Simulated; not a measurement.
# Al: a line through an energy map, part 2 of 2

One line of a two-coordinate grid on Al (Fm-3m, No. 225; 1 atom in the cell): normal strain along z is varied, at engineering shear strain xz = −4.7 %.

DFT LDA+D3(BJ), scalar-relativistic, plane waves, PAW. The steps go on from the part before.

## 8. The run at (−4.7 %, 4.67 %)

input.yaml

```yaml
crystal:
  lattice:
    - [-0.0458234072, 1.962458552, 2.0541053664]
    - [1.9166351448, 0.0, 2.0082819592]
    - [1.962458552, 1.962458552, -0.0458234072]
  atoms:
    - { symbol: Al, position: [0.0, 0.0, 0.0] }
basis:
  ecutwfc: 420
kpoints:
  mp_grid: { grid: [20, 20, 20] }
hamiltonian:
  xc: lda
  pseudopotentials: { kind: paw, paw: { folder: soft_1 } }
  dispersion: d3bj
scf:
  occupations: { method: gaussian, width: 0.15 }
output:
  forces: true
  stress: true
  eigenvalues: true
```

Started as:

```
dft run input.yaml --threads 1 --pin off --max-ram 2048MiB --backend cpu --events-out ev --progress --plain --runs-dir out
```

Output:

```text
Warning: <dir> the record states the generating functional pbe (its physics header spells it `PBE`), which answers neither for hamiltonian.xc's functional nor for the lda family's — results may be inconsistent (PPs are generated against a specific XC)
Warning: the engine holds no damping parameters fitted to this dispersion correction and functional, so the run takes those fitted to pbe (hamiltonian.dispersion, under Limitations)
Warning: RAYON_NUM_THREADS=1 ignored (pool sized by the plan → 1); use --threads N
Engine: dft, aarch64-unknown-linux-gnu
Pseudopotentials: kind: paw
Pseudopotential: Al, paw, valence charge 3, recommended cutoff 420 eV (normal), <dir>
Functional definition: SPW92
  exchange = slater_x
  correlation = pw_c
Crystal: 1 atoms, lattice volume = 15.813 Å³
Basis set: ecut = 420 eV, 311 PW (Γ)
Bands: 6, of which v1, the nominal top of the filled ones, is band 2 counted from 1 (1 counted from 0)
Symmetry: 4 space group operations
Space group: C2/m (ITA 12), of the structure as read, at distance tolerance 2.5e-5 Å
k-points: 2112 of 8000
Non-local potential: Al, projectors of the file, l = 0: 2, l = 1: 2, l = 2: 1
PAW form: soft (Blöchl's): semilocal exchange-correlation on the pseudo side does not see the compensation charge
PAW frozen core: Al, regenerated for the run's functional, and the local potential with it (the file was generated under x = pbe(κ = 0.804, μ = 0.2195149727645171), c = pbe(β = 0.06672455060314922))
PAW one-centre angular grid: Al, 110 points (default); XC on 64 Gauss nodes
Initial density: superposition of atomic densities (chi_scale 0.1, normalization cell)
Initial wavefunctions: pseudopotential atomic-orbital guess
Functional: x = slater, c = lda
SCF iter   1: F=—  HF=-513.280272 eV  |F-HF|=—  |Δ(HF+E_count)|=         —  Δρ=2.14e-2  dr2=7.40e-2  ethr=3.10e-3  ⟨swp⟩=4.4  Hψ=107556  notcnv=0
preconditioner: auto → none  [metal: Δε(μ)=0.004 eV  Ē_g=13.493 eV  σ=0.150 eV  W_gap=0.01  n_scr=0 (ndim 8)  ℏωp=16.2 eV  f_vac=0.000  D(μ)=0.37/eV (n_scr^D=0)]
SCF iter   2: F=—  HF=-513.237412 eV  |F-HF|=—  |Δ(HF+E_count)|=   4.29e-2  Δρ=1.02e-2  dr2=1.67e-2  ethr=2.47e-3  ⟨swp⟩=1.0  Hψ=29568  notcnv=0
SCF iter   3: F=—  HF=-513.224730 eV  |F-HF|=—  |Δ(HF+E_count)|=   1.27e-2  Δρ=1.71e-4  dr2=4.06e-6  ethr=5.55e-4  ⟨swp⟩=1.0  Hψ=11789  notcnv=0
SCF iter   4: F=—  HF=-513.224730 eV  |F-HF|=—  |Δ(HF+E_count)|=   1.90e-7  Δρ=1.33e-5  dr2=1.54e-8  ethr=3.33e-9  ⟨swp⟩=7.1  Hψ=74371  notcnv=0
SCF iter   5: F=-513.224730 eV  HF=-513.224730 eV  |F-HF|=2.79e-11  |Δ(HF+E_count)|=   1.22e-8  Δρ=7.78e-7  dr2=8.07e-11  ethr=5.12e-10  ⟨swp⟩=1.1  Hψ=33264  notcnv=0
SCF 1 converged in 5 iterations: F = -513.224730 eV  dr2 = 8.07e-11
SCF converged after 5 iterations
Free energy (F): -513.224730 eV
Harris-Foulkes:  -513.224730 eV  (|F-HF|=2.79e-11)
Internal energy: -513.220513 eV  (E = F + TS)
E sigma→0 (E₀):  -513.222621 eV
Entropy (-TS):   -0.004217 eV (-4.217 meV/atom)
Fermi energy:    8.178423 eV
--- Per-component energies (eV) ---
  E_band       = 10.946255
  E_kinetic    = 23.214953
  E_local      = 10.510061  (includes V_loc(G=0)·N_el)
  E_nonlocal   = 10.754603
  E_hartree    = 0.107040
  E_xc         = -37.697643
  E_vxc        = -29.867802  (∫ρ·V_xc dr)
  E_paw        = -445.267857  (= ΣΔE_a)
  E_vpaw       = -3.879637  (= ΣTr[D̂ρ^β])
  E_aug_tail   = -0.000004  (compensation charges beyond the density's cutoff)
  E_ewald      = -74.545741
  E_disp       = -0.351640  (pairwise vdW)
  E_core_change = 0.055717  (= ΣΔE_core)
  E_smearing   = -0.004217  (= −TS)
  E_closure    = -0.000000  (closes the sum)
  Σ components = -513.224730   (vs F -513.224730, Δ=0.00e0)
--- Forces (eV/Å), atoms counted from 1 ---
  atom   1  Al     0.00000000     0.00000000     0.00000000
  max |Σ_I F_I| component: 0.00e0 eV/Å
--- Stress (GPa, compression-positive) ---
       -2.288449       0.000000       1.436435
        0.000000      -2.909246       0.000000
        1.436435       0.000000      -5.230249
  P = ⅓ Tr σ = -3.4760 GPa (-34.760 kbar)
--- Band table (eV; the first three rows and the last of 2112) ---
  k-point 0: bands = ["-3.2168", "20.0692", "21.0136", "21.5887", "21.8938", "22.3614"]
  k-point 1: bands = ["-3.1491", "19.0111", "20.5184", "21.3539", "22.4003", "23.0606"]
  k-point 2: bands = ["-2.9462", "17.0921", "20.0923", "20.9254", "22.9517", "23.6728"]
  k-point 2111: bands = ["4.7568", "5.9292", "13.8058", "14.5053", "14.5076", "18.0910"]
```

Run time: 23 s. Hardware: 1 thread of Arm Neoverse N1, shared host; peak memory 0.53 GiB.

That is 15 meV/atom from the zero.

## 9. The run at (−4.7 %, 7.00 %)

input.yaml: that of step 8 with these lines changed.

```diff
@@ -2,4 +2,4 @@
   lattice:
-    - [-0.0458234072, 1.962458552, 2.0541053664]
-    - [1.9166351448, 0.0, 2.0082819592]
+    - [-0.0458234072, 1.962458552, 2.0998306506]
+    - [1.9166351448, 0.0, 2.0540072435]
     - [1.962458552, 1.962458552, -0.0458234072]
```

Started as:

```
dft run input.yaml --threads 1 --pin off --max-ram 2048MiB --backend cpu --events-out ev --progress --plain --runs-dir out
```

Output:

```text
Warning: <dir> the record states the generating functional pbe (its physics header spells it `PBE`), which answers neither for hamiltonian.xc's functional nor for the lda family's — results may be inconsistent (PPs are generated against a specific XC)
Warning: the engine holds no damping parameters fitted to this dispersion correction and functional, so the run takes those fitted to pbe (hamiltonian.dispersion, under Limitations)
Warning: RAYON_NUM_THREADS=1 ignored (pool sized by the plan → 1); use --threads N
[... 6 set-up lines as earlier in the session ...]
Crystal: 1 atoms, lattice volume = 16.166 Å³
Basis set: ecut = 420 eV, 315 PW (Γ)
Bands: 6, of which v1, the nominal top of the filled ones, is band 2 counted from 1 (1 counted from 0)
[... 2 set-up lines as earlier in the session ...]
k-points: 2112 of 8000
[... 7 set-up lines as earlier in the session ...]
SCF iter   1: F=—  HF=-513.263222 eV  |F-HF|=—  |Δ(HF+E_count)|=         —  Δρ=2.08e-2  dr2=7.23e-2  ethr=3.10e-3  ⟨swp⟩=4.4  Hψ=107641  notcnv=0
preconditioner: auto → none  [metal: Δε(μ)=0.005 eV  Ē_g=13.300 eV  σ=0.150 eV  W_gap=0.02  n_scr=0 (ndim 8)  ℏωp=16.0 eV  f_vac=0.000  D(μ)=0.38/eV (n_scr^D=0)]
SCF iter   2: F=—  HF=-513.222748 eV  |F-HF|=—  |Δ(HF+E_count)|=   4.05e-2  Δρ=9.89e-3  dr2=1.62e-2  ethr=2.41e-3  ⟨swp⟩=1.0  Hψ=29568  notcnv=0
SCF iter   3: F=—  HF=-513.210819 eV  |F-HF|=—  |Δ(HF+E_count)|=   1.19e-2  Δρ=1.75e-4  dr2=4.39e-6  ethr=5.40e-4  ⟨swp⟩=1.0  Hψ=11786  notcnv=0
SCF iter   4: F=—  HF=-513.210819 eV  |F-HF|=—  |Δ(HF+E_count)|=   3.19e-7  Δρ=1.28e-5  dr2=1.41e-8  ethr=3.33e-9  ⟨swp⟩=7.2  Hψ=74883  notcnv=0
SCF iter   5: F=-513.210819 eV  HF=-513.210819 eV  |F-HF|=2.05e-11  |Δ(HF+E_count)|=   1.07e-8  Δρ=8.04e-7  dr2=8.04e-11  ethr=4.71e-10  ⟨swp⟩=1.1  Hψ=33244  notcnv=0
SCF 1 converged in 5 iterations: F = -513.210819 eV  dr2 = 8.04e-11
SCF converged after 5 iterations
Free energy (F): -513.210819 eV
Harris-Foulkes:  -513.210819 eV  (|F-HF|=2.05e-11)
Internal energy: -513.206490 eV  (E = F + TS)
E sigma→0 (E₀):  -513.208654 eV
Entropy (-TS):   -0.004329 eV (-4.329 meV/atom)
Fermi energy:    7.925142 eV
--- Per-component energies (eV) ---
  E_band       = 10.433263
  E_kinetic    = 22.881505
  E_local      = 10.155970  (includes V_loc(G=0)·N_el)
  E_nonlocal   = 10.714173
  E_hartree    = 0.102605
  E_xc         = -37.543395
  E_vxc        = -29.673555  (∫ρ·V_xc dr)
  E_paw        = -445.232565  (= ΣΔE_a)
  E_vpaw       = -3.850039  (= ΣTr[D̂ρ^β])
  E_aug_tail   = -0.000004  (compensation charges beyond the density's cutoff)
  E_ewald      = -73.996842
  E_disp       = -0.343653  (pairwise vdW)
  E_core_change = 0.055717  (= ΣΔE_core)
  E_smearing   = -0.004329  (= −TS)
  E_closure    = -0.000000  (closes the sum)
  Σ components = -513.210819   (vs F -513.210819, Δ=0.00e0)
--- Forces (eV/Å), atoms counted from 1 ---
  atom   1  Al     0.00000000     0.00000000     0.00000000
  max |Σ_I F_I| component: 1.23e-32 eV/Å
--- Stress (GPa, compression-positive) ---
       -3.560547       0.000000       1.188319
        0.000000      -3.704332      -0.000000
        1.188319      -0.000000      -7.412496
  P = ⅓ Tr σ = -4.8925 GPa (-48.925 kbar)
--- Band table (eV; the first three rows and the last of 2112) ---
  k-point 0: bands = ["-3.2959", "19.6757", "20.7734", "21.2551", "21.4219", "21.8594"]
  k-point 1: bands = ["-3.2290", "18.6506", "20.2117", "20.9828", "21.9509", "22.5650"]
  k-point 2: bands = ["-3.0287", "16.7680", "19.7594", "20.5323", "22.4998", "23.1461"]
  k-point 2111: bands = ["4.3982", "5.4083", "13.7377", "14.4405", "14.4430", "17.9249"]
```

It took 23 s on 1 thread of Arm Neoverse N1, shared host; peak memory 0.53 GiB.

Energy on the map's scale: 29 meV/atom.

## 10. Results

The summary covers parts 1 to 2.

```
normal strain along z (%)  step  energy (meV/atom)  slope (meV/atom per %)  pressure (GPa)
                    −7.00     3                 47                   −12.6             8.9
                    −4.67     4                 23                    −8.1             5.6
                    −2.33     5                 10                    −3.6             2.7
                     0.00     6                4.9                    −0.7             0.3
                     2.33     7                  7                     2.1            −1.7
                     4.67     8                 15                     4.9            −3.5
                     7.00     9                 29                     7.0            −4.9
```

Energies count from the relaxed crystal. Slopes come from the forces (and the stress, where the cell changes), not from differences of energies.

**Reading.** The lowest point of the line is at 0.00 %, 4.9 meV/atom from the zero. A fit to energies and slopes at the lowest point and its two neighbours puts the minimum at 0.583 %, with a curvature of about 1.2 meV/atom per %². Divided by the reference volume, that is a stiffness of about 130 GPa for this pattern of strain. The highest point computed, at −7.00 %, lies 42 meV/atom above the lowest. This is one cut through a surface in two coordinates; the map's lowest point lies off it.
